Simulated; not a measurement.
# Si3N4: relaxing the atoms, part 2 of 2

The task, for Si3N4: 6 runs in a chain (relaxing the atoms).

DFT PBE, scalar-relativistic, plane waves, PAW. The steps go on from the part before.

**4. Relaxing the atoms**

A COD entry behind a cell of this session may itself be a prediction, so a difference from it is no test against experiment.

Input file input.yaml:

```yaml
crystal:
  lattice:
    - [0.0, 3.7998675, 3.7998675]
    - [3.7998675, 0.0, 3.7998675]
    - [3.7998675, 3.7998675, 0.0]
  atoms:
    - { symbol: Si, position: [0.125, 0.125, 0.125] }
    - { symbol: Si, position: [0.625, 0.125, 0.125] }
    - { symbol: Si, position: [0.125, 0.125, 0.625] }
    - { symbol: Si, position: [0.125, 0.625, 0.125] }
    - { symbol: Si, position: [0.5, 0.5, 0.5] }
    - { symbol: Si, position: [0.75, 0.75, 0.75] }
    - { symbol: "N", position: [0.8824, 0.8824, 0.8824] }
    - { symbol: "N", position: [0.8972, 0.3676, 0.3676] }
    - { symbol: "N", position: [0.8824, 0.8824, 0.3528] }
    - { symbol: "N", position: [0.3676, 0.8972, 0.3676] }
    - { symbol: "N", position: [0.3528, 0.8824, 0.8824] }
    - { symbol: "N", position: [0.3676, 0.3676, 0.3676] }
    - { symbol: "N", position: [0.8824, 0.3528, 0.8824] }
    - { symbol: "N", position: [0.3676, 0.3676, 0.8972] }
scf:
  occupations: { method: fixed }
output:
  forces: true
  stress: true
  eigenvalues: true
kpoints:
  mp_grid: { grid: [5, 5, 5] }
hamiltonian:
  xc: pbe
relax:
  f_tol: 0.003
  max_steps: 60
```

Launch:

```sh
> dft run input.yaml --threads 8 --pin off --max-ram 32768MiB --backend cpu --events-out ev --progress --plain --runs-dir out
```

The log of the run (excerpt; [...] marks lines left out):

```text
Warning: output.stress: scf.convergence.dr2_threshold = 9e-9 eV (the default of a walk held to its f_tol) is looser than the 1.4e-9 eV advised for a printed stress (1e-10 eV for each atom of the cell: 14). What an SCF threshold leaves in a stress goes as its square root, and in the free [...]
Warning: RAYON_NUM_THREADS=8 ignored (pool sized by the plan → 8); use --threads N
[...]
Pseudopotentials: kind: paw
Pseudopotential: Si, paw, valence charge 4, recommended cutoff 420 eV (normal), Si.paw
Pseudopotential: N, paw, valence charge 5, recommended cutoff 420 eV (normal), N.paw
Functional definition: PBE
[...]
Crystal: 14 atoms, lattice volume = 109.733 Å³
Basis set: ecut = 420 eV, 2109 PW (Γ), exchange–correlation on 72×72×72 points (8 copies of the dense FFT grid, shifted against one another)
Bands: 46, of which v1, the nominal top of the filled ones, is band 32 counted from 1 (31 counted from 0)
Symmetry: 48 space group operations
Space group: Fd-3m (ITA 227), of the structure as read, at distance tolerance 4.8e-5 Å
k-points: 10 of 125
[...]
--- Band table (eV; the first three rows and the last of 10) ---
[...]
--- Relaxed structure (4 steps of the walk, 4 accepted, 0 SCFs on fresh bases) ---
  F+E_penalty+E_count = -6899.17709361 eV   max|allowed force component| = 1.867e-4 eV/Å
  atoms:
    - { symbol: Si, position: [0.125, 0.125, 0.125] }
    - { symbol: Si, position: [0.625, 0.125, 0.125] }
    - { symbol: Si, position: [0.125, 0.125, 0.625] }
    - { symbol: Si, position: [0.125, 0.625, 0.125] }
    - { symbol: Si, position: [0.5, 0.5, 0.5] }
    - { symbol: Si, position: [0.75, 0.75, 0.75] }
    - { symbol: N, position: [0.882074548868396, 0.882074548868396, 0.882074548868396] }
    - { symbol: N, position: [0.8962236466051883, 0.3679254511316039, 0.3679254511316039] }
    - { symbol: N, position: [0.882074548868396, 0.882074548868396, 0.35377635339481184] }
    - { symbol: N, position: [0.3679254511316039, 0.8962236466051883, 0.3679254511316039] }
    - { symbol: N, position: [0.35377635339481184, 0.882074548868396, 0.8820745488683961] }
    - { symbol: N, position: [0.3679254511316039, 0.3679254511316039, 0.3679254511316039] }
    - { symbol: N, position: [0.882074548868396, 0.35377635339481184, 0.8820745488683961] }
    - { symbol: N, position: [0.3679254511316039, 0.3679254511316039, 0.8962236466051883] }
```

Run time: 2.3 s. Hardware: 8 threads of Intel Xeon Platinum 8488C (Sapphire Rapids), shared host; peak memory 0.59 GiB.

The steps of the relaxation:

| step | energy from step 1 (eV/cell) | largest force component (eV/Å) |
| --- | --- | --- |
| 1 | 0.0000 | 0.1363 |
| 2 | -0.0031 | 0.0650 |
| 3 | -0.0041 | 0.0002 |
| 4 | -0.0041 | 0.0002 |

Step 1 is the start.

**5. Relaxing the atoms**

Changes to input.yaml since step 4:

```diff
@@ -2,5 +2,5 @@
   lattice:
-    - [0.0, 3.7998675, 3.7998675]
-    - [3.7998675, 0.0, 3.7998675]
-    - [3.7998675, 3.7998675, 0.0]
+    - [0.0, 3.83825, 3.83825]
+    - [3.83825, 0.0, 3.83825]
+    - [3.83825, 3.83825, 0.0]
   atoms:
@@ -26,2 +26,6 @@
   eigenvalues: true
+  write_density: true
+  write_potential: true
+  elf: true
+  volumetric_format: npy
 kpoints:
```

Launch:

```sh
> dft run input.yaml --threads 8 --pin off --max-ram 32768MiB --backend cpu --events-out ev --progress --plain --runs-dir out
```

The log of the run (excerpt; [...] marks lines left out):

```text
Warning: output.stress: scf.convergence.dr2_threshold = 9e-9 eV (the default of a walk held to its f_tol) is looser than the 1.4e-9 eV advised for a printed stress (1e-10 eV for each atom of the cell: 14). What an SCF threshold leaves in a stress goes as its square root, and in the free [...]
Warning: RAYON_NUM_THREADS=8 ignored (pool sized by the plan → 8); use --threads N
[...]
[... 4 set-up lines as earlier in the session ...]
[...]
Crystal: 14 atoms, lattice volume = 113.091 Å³
Basis set: ecut = 420 eV, 2229 PW (Γ), exchange–correlation on 80×80×80 points (8 copies of the dense FFT grid, shifted against one another)
Bands: 46, of which v1, the nominal top of the filled ones, is band 32 counted from 1 (31 counted from 0)
[... 2 set-up lines as earlier in the session ...]
k-points: 10 of 125
[...]
  atoms:
    - { symbol: Si, position: [0.12499999999999999, 0.12499999999999999, 0.12499999999999999] }
    - { symbol: Si, position: [0.6249999999999999, 0.125, 0.125] }
    - { symbol: Si, position: [0.12499999999999999, 0.12499999999999999, 0.6249999999999999] }
    - { symbol: Si, position: [0.125, 0.6249999999999999, 0.125] }
    - { symbol: Si, position: [0.49999999999999994, 0.49999999999999994, 0.49999999999999994] }
    - { symbol: Si, position: [0.7499999999999999, 0.7499999999999999, 0.7499999999999999] }
    - { symbol: N, position: [0.8822205315208734, 0.8822205315208734, 0.8822205315208734] }
    - { symbol: N, position: [0.8966615945626207, 0.36777946847912635, 0.36777946847912635] }
    - { symbol: N, position: [0.8822205315208734, 0.8822205315208734, 0.35333840543737927] }
    - { symbol: N, position: [0.36777946847912635, 0.8966615945626207, 0.36777946847912635] }
    - { symbol: N, position: [0.35333840543737927, 0.8822205315208734, 0.8822205315208734] }
    - { symbol: N, position: [0.36777946847912635, 0.36777946847912635, 0.36777946847912635] }
    - { symbol: N, position: [0.8822205315208734, 0.35333840543737927, 0.8822205315208734] }
    - { symbol: N, position: [0.36777946847912635, 0.36777946847912635, 0.8966615945626207] }
```

Run time: 2.9 s. Hardware: 8 threads of Intel Xeon Platinum 8488C (Sapphire Rapids), shared host; peak memory 0.61 GiB.

Relaxation path:

| step | energy from step 1 (eV/cell) | largest force component (eV/Å) |
| --- | --- | --- |
| 1 | 0.0000 | 0.0702 |
| 2 | -0.0009 | 0.0336 |
| 3 | -0.0012 | 0.0001 |
| 4 | -0.0012 | 0.0001 |

Step 1 is the start.

Density in a lattice plane of the grid's cell (edges 5.43 and 5.43 Å, at 0.353 of the third edge), which holds N.

Ten even steps from ' ' (0.11 e/Å³) to '@' (3.66 e/Å³):
```
..      ..::==%%@@@@##==..      ..::==##%%%%**--
--..      ..--##@@@@@@**--..      ..--##@@@@@@**
==::        ..==##@@@@##==..        ..==##@@@@%%
==::          ..--++**++--..          ..==**%%##
--..            ..::----::..            ..::--==
....                ........                ....
                        ..                      
                                                
          ............            ............  
        ..::--====--::..        ....::--==--::..
::..    ..::==##%%##++--..      ....--++##%%**==
==..    ..::==%%@@@@%%++::..      ..::++%%@@@@##
**--..    ..::++%%@@@@##--..        ..--**@@@@@@
**--..      ..::++##%%##==..          ..--**%%%%
==::..        ..::--====--..            ..::====
::....            ..::::....                ..::
....                  ....                      
          ........                              
        ....::--::::..            ............  
        ..::==****++--..        ..::--======::..
```
Columns run along the first of these edges and rows up along the second, over one cell in 24 and 20 even steps from the bottom left corner. Atoms in the plane (fractional): N at (0.90, 0.37), N at (0.37, 0.37), N at (0.88, 0.88), N at (0.37, 0.90).

ELF in the same plane.

Ten even steps from ' ' (0.05) to '@' (0.86):
```
%%++::--**@@@@##--==##@@%%++::--**@@@@%%++++%%@@
@@##==::==%%@@##--  --%%@@##==::==%%@@%%--  --%%
%%%%++....==%%%%##----##@@%%++....==%%%%**::::**
%%%%**::  ..==##%%%%%%%%@@%%++::  ..==##%%##**##
@@%%**::    ..==##@@@@@@@@%%**::      ==##@@@@@@
@@##==::      ..--**%%@@@@%%++::        --++##@@
**++--..      ....::==**##**==::....    ....--++
::::::::::--========--::::::::----======----::::
::..::--++##%%%%%%%%##++::....==**##%%%%####**==
**--::==##@@@@@@@@@@@@@@##::..==%%@@@@@@@@@@@@%%
%%++::--**@@@@%%**##@@@@@@**--==##@@@@@@##**%%@@
@@##==::==##@@**::..++@@@@%%++--++%%@@%%++..::**
%%%%++::::++%%##==..::##@@%%++::::++%%@@##--..--
##%%**--..::++####****%%@@%%**::....==##%%##****
@@%%**--..  ::++##%%@@@@@@%%++::    ..==##@@@@@@
%%##++::..    ..--++##%%@@##==..        ::++##@@
**++--::....::....::--++**++--..        ....--++
::::::::--==++++==--::::::::::::::--====----::::
::..::--++##%%%%####**==::..::--++##%%%%%%##**==
**::::==##@@@@%%##%%@@%%**--::==##@@@@@@%%@@@@%%
```
Columns run along the first of these edges and rows up along the second, over one cell in 24 and 20 even steps from the bottom left corner. Atoms in the plane (fractional): N at (0.90, 0.37), N at (0.37, 0.37), N at (0.88, 0.88), N at (0.37, 0.90).

Both are smooth fields of the valence electrons: close to the nuclei they are not physical.

The highest ELF values outside the cores: 0.91 on the N–Si line, 0.8 Å from N.

**6. Relaxing the atoms**

Changes to input.yaml since step 5:

```diff
@@ -2,5 +2,5 @@
   lattice:
-    - [0.0, 3.83825, 3.83825]
-    - [3.83825, 0.0, 3.83825]
-    - [3.83825, 3.83825, 0.0]
+    - [0.0, 3.8766325, 3.8766325]
+    - [3.8766325, 0.0, 3.8766325]
+    - [3.8766325, 3.8766325, 0.0]
   atoms:
@@ -26,6 +26,2 @@
   eigenvalues: true
-  write_density: true
-  write_potential: true
-  elf: true
-  volumetric_format: npy
 kpoints:
```

Launch:

```sh
> dft run input.yaml --threads 8 --pin off --max-ram 32768MiB --backend cpu --events-out ev --progress --plain --runs-dir out
```

The log of the run (excerpt; [...] marks lines left out):

```text
Warning: output.stress: scf.convergence.dr2_threshold = 9e-9 eV (the default of a walk held to its f_tol) is looser than the 1.4e-9 eV advised for a printed stress (1e-10 eV for each atom of the cell: 14). What an SCF threshold leaves in a stress goes as its square root, and in the free [...]
Warning: RAYON_NUM_THREADS=8 ignored (pool sized by the plan → 8); use --threads N
[...]
[... 4 set-up lines as earlier in the session ...]
[...]
Crystal: 14 atoms, lattice volume = 116.518 Å³
Basis set: ecut = 420 eV, 2229 PW (Γ), exchange–correlation on 80×80×80 points (8 copies of the dense FFT grid, shifted against one another)
Bands: 46, of which v1, the nominal top of the filled ones, is band 32 counted from 1 (31 counted from 0)
[... 1 set-up line as earlier in the session ...]
Space group: Fd-3m (ITA 227), of the structure as read, at distance tolerance 4.9e-5 Å
k-points: 10 of 125
[...]
  atoms:
    - { symbol: Si, position: [0.12499999999999999, 0.12499999999999999, 0.12499999999999999] }
    - { symbol: Si, position: [0.6249999999999999, 0.125, 0.125] }
    - { symbol: Si, position: [0.12499999999999999, 0.12499999999999999, 0.6249999999999999] }
    - { symbol: Si, position: [0.125, 0.6249999999999999, 0.125] }
    - { symbol: Si, position: [0.49999999999999994, 0.49999999999999994, 0.49999999999999994] }
    - { symbol: Si, position: [0.7499999999999999, 0.7499999999999999, 0.7499999999999999] }
    - { symbol: N, position: [0.8823790579554653, 0.8823790579554653, 0.8823790579554653] }
    - { symbol: N, position: [0.8971371738663967, 0.36762094204453427, 0.3676209420445343] }
    - { symbol: N, position: [0.8823790579554653, 0.8823790579554653, 0.3528628261336033] }
    - { symbol: N, position: [0.36762094204453427, 0.8971371738663967, 0.3676209420445343] }
    - { symbol: N, position: [0.3528628261336033, 0.8823790579554653, 0.8823790579554652] }
    - { symbol: N, position: [0.36762094204453427, 0.36762094204453427, 0.36762094204453427] }
    - { symbol: N, position: [0.8823790579554653, 0.3528628261336033, 0.8823790579554652] }
    - { symbol: N, position: [0.36762094204453427, 0.36762094204453427, 0.8971371738663967] }
```

Run time: 2.2 s. Hardware: 8 threads of Intel Xeon Platinum 8488C (Sapphire Rapids), shared host; peak memory 0.6 GiB.

The steps of the relaxation:

| step | E - E(step 1) (eV/cell) | largest force component (eV/Å) |
| --- | --- | --- |
| 1 | 0.0000 | 0.0076 |
| 2 | 0.0000 | 0.0037 |
| 3 | 0.0000 | 0.0000 |

Step 1 is the start.

**7. Relaxing the atoms**

Changes to input.yaml since step 6:

```diff
@@ -2,5 +2,5 @@
   lattice:
-    - [0.0, 3.8766325, 3.8766325]
-    - [3.8766325, 0.0, 3.8766325]
-    - [3.8766325, 3.8766325, 0.0]
+    - [0.0, 3.915015, 3.915015]
+    - [3.915015, 0.0, 3.915015]
+    - [3.915015, 3.915015, 0.0]
   atoms:
```

Launch:

```sh
> dft run input.yaml --threads 8 --pin off --max-ram 32768MiB --backend cpu --events-out ev --progress --plain --runs-dir out
```

The log of the run (excerpt; [...] marks lines left out):

```text
Warning: output.stress: scf.convergence.dr2_threshold = 9e-9 eV (the default of a walk held to its f_tol) is looser than the 1.4e-9 eV advised for a printed stress (1e-10 eV for each atom of the cell: 14). What an SCF threshold leaves in a stress goes as its square root, and in the free [...]
Warning: RAYON_NUM_THREADS=8 ignored (pool sized by the plan → 8); use --threads N
[...]
[... 4 set-up lines as earlier in the session ...]
[...]
Crystal: 14 atoms, lattice volume = 120.014 Å³
Basis set: ecut = 420 eV, 2397 PW (Γ), exchange–correlation on 80×80×80 points (8 copies of the dense FFT grid, shifted against one another)
Bands: 46, of which v1, the nominal top of the filled ones, is band 32 counted from 1 (31 counted from 0)
[... 2 set-up lines as earlier in the session ...]
k-points: 10 of 125
[...]
--- Band table (eV; the first three rows and the last of 10) ---
[...]
--- Relaxed structure (4 steps of the walk, 4 accepted, 0 SCFs on fresh bases) ---
  F+E_penalty+E_count = -6899.77408932 eV   max|allowed force component| = 1.130e-4 eV/Å
  atoms:
    - { symbol: Si, position: [0.125, 0.125, 0.125] }
    - { symbol: Si, position: [0.625, 0.125, 0.125] }
    - { symbol: Si, position: [0.125, 0.125, 0.625] }
    - { symbol: Si, position: [0.125, 0.625, 0.125] }
    - { symbol: Si, position: [0.5, 0.5, 0.5] }
    - { symbol: Si, position: [0.75, 0.75, 0.75] }
    - { symbol: N, position: [0.8825510313318411, 0.8825510313318411, 0.8825510313318411] }
    - { symbol: N, position: [0.8976530939955233, 0.3674489686681589, 0.3674489686681589] }
    - { symbol: N, position: [0.8825510313318411, 0.8825510313318411, 0.3523469060044767] }
    - { symbol: N, position: [0.3674489686681589, 0.8976530939955233, 0.3674489686681589] }
    - { symbol: N, position: [0.3523469060044767, 0.8825510313318411, 0.8825510313318411] }
    - { symbol: N, position: [0.3674489686681589, 0.3674489686681589, 0.3674489686681589] }
    - { symbol: N, position: [0.8825510313318411, 0.3523469060044767, 0.8825510313318411] }
    - { symbol: N, position: [0.3674489686681589, 0.3674489686681589, 0.8976530939955233] }
```

Wall time 2.6 s (8 threads of Intel Xeon Platinum 8488C (Sapphire Rapids), shared host); peak memory 0.61 GiB.

Step by step:

```
step  E - E(step 1) (eV/cell)  largest force component (eV/Å)
   1                   0.0000                          0.0512
   2                  -0.0006                          0.0248
   3                  -0.0007                          0.0001
   4                  -0.0007                          0.0001
```

Step 1 is the start.

**8. The runs side by side**

The summary covers parts 1 to 2.

| step | volume (Å³/atom) | pressure (GPa) | energy above the lowest (meV/atom) | gap on the mesh (eV) | time |
| --- | --- | --- | --- | --- | --- |
| 2 | 7.37 | 52.3 | 153.8 | 3.89 | 2.1 s |
| 3 | 7.60 | 37.9 | 89.2 | 3.77 | 2.1 s |
| 4 | 7.84 | 25.3 | 43.0 | 3.65 | 2.3 s |
| 5 | 8.08 | 14.1 | 13.8 | 3.52 | 2.9 s |
| 6 | 8.32 | 4.2 | 0.0 | 3.40 | 2.2 s |
| 7 | 8.57 | -4.4 | 0.4 | 3.28 | 2.6 s |

**Reading.** The values hold for the settings typed; their convergence was not tested in this session.

The gaps are Kohn-Sham values of a semilocal functional, not quasiparticle or optical gaps. Such gaps usually fall short of the measured ones.
